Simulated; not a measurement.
Wanted: the native input for a run.

```
Task                : single point
Functional          : PBE
Potentials or basis : built-in PAW
Cutoff              : 420 eV (not typed: the program's choice for these potentials)
k mesh              : 9 × 9 × 9
Occupations         : fermi-dirac, width 0.05 eV
Spin                : collinear spin, ferromagnetic start
Starting moments    : [1.0, 0.0, 0.0, 0.0] μB
```

The system is YbH3.

```
Yb H
1.0
     0.00000    2.60497    2.60497
     2.60497    0.00000    2.60497
     2.60497    2.60497    0.00000
Yb H
1 3
Cartesian
  -0.0125 -0.0043 0.0511
  2.5337 2.6194 2.5837
  1.3171 1.2699 1.2836
  3.8813 3.9253 3.8867
```

The cell comes from a database or a generator and needn't be the stable form of this composition.

The cell isn't the ideal one: atoms moved at random, drawn with an rms of 0.05 Å.

These files were run (other wordings do the same):

input.yaml

```yaml
crystal:
  lattice:
    - [0.0, 2.604971, 2.604971]
    - [2.604971, 0.0, 2.604971]
    - [2.604971, 2.604971, 0.0]
  atoms:
    - { symbol: Yb, position: [0.011384, 0.008234, -0.013026], spin: 1.0 }
    - { symbol: H, position: [0.512377, 0.479455, 0.493168] }
    - { symbol: H, position: [0.237321, 0.255442, 0.250173] }
    - { symbol: H, position: [0.754466, 0.737571, 0.752379] }
hamiltonian:
  xc: pbe
  pseudopotentials: { kind: paw }
magnetization:
  spin_polarized: true
kpoints:
  mp_grid: { grid: [9, 9, 9] }
scf:
  occupations: { method: fermi_dirac, width: 0.05 }
output:
  forces: true
  stress: true
  eigenvalues: true
```

Potentials or basis: built-in PAW.

Command:

```bash
$ dft run input.yaml --threads 2 --pin off --max-ram 5120MiB --backend cpu --events-out ev --progress --plain --runs-dir out
```

Results of the run:

```json
{
 "Pressure": "-5.2 GPa",
 "Largest force": "0.342 eV/Å",
 "Band gap on the k mesh": "none (metal or under the smearing width)",
 "Net moment": "0.17 μB per cell",
 "Absolute moment": "0.17 μB per cell",
 "Site moments": "Yb +0.15; H +0.00 μB"
}
```

Caveat: spin-orbit coupling is left out, which moves the levels of the heavy elements; without U or exact exchange the f levels are misplaced, which can close gaps and shift moments and volumes.

It took 43 s on 2 threads of Arm Neoverse V2 (shared host), peak memory 0.74 GiB.
